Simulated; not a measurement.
**TiWC2: the effect of functional**

The system is TiWC2.

```
W Ti C
1.0
     1.53442    0.88590    5.05550
    -1.53442    0.88590    5.05550
     0.00000   -1.77180    5.05550
W Ti C
1 1 2
Direct
  0.00000 0.00000 0.00000
  0.50000 0.50000 0.50000
  0.75063 0.75063 0.75063
  0.24937 0.24937 0.24937
```

The cell comes from a database or a generator and needn't be the stable form of this composition.

Alike in all runs:

| Item | Value |
| --- | --- |
| Program | unnamed code |
| Task | band structure |
| Potentials or basis | all-electron LAPW, scalar-relativistic |
| Basis error allowed | 0.002 eV/atom |
| k mesh | 10 × 10 × 10 |
| Occupations | fermi-dirac, width 0.05 eV |
| Spin | no spin polarisation |

Q: One run gave: pressure -3.9 GPa; largest force 0.09 eV/Å. Which functional did it use?
A. LDA
B. r2SCAN
C. PBEsol

A: B.

```tsv
functional	cutoff	pressure (GPa)	largest force (eV/Å)
PBEsol	312 eV (chosen from the basis error)	-9.3	0.06
LDA	313 eV (chosen from the basis error)	-15.2	0.11
r2SCAN	312 eV (chosen from the basis error)	-3.9	0.09
```

Wall times with 4 atoms in the input: PBEsol band structure, 46 s; LDA band structure, 46 s; r2SCAN band structure, 52 s. They ran on 2 threads of Arm Neoverse V2. Each time covers all that its run computed. The hosts were shared with other jobs. The program was a development build.
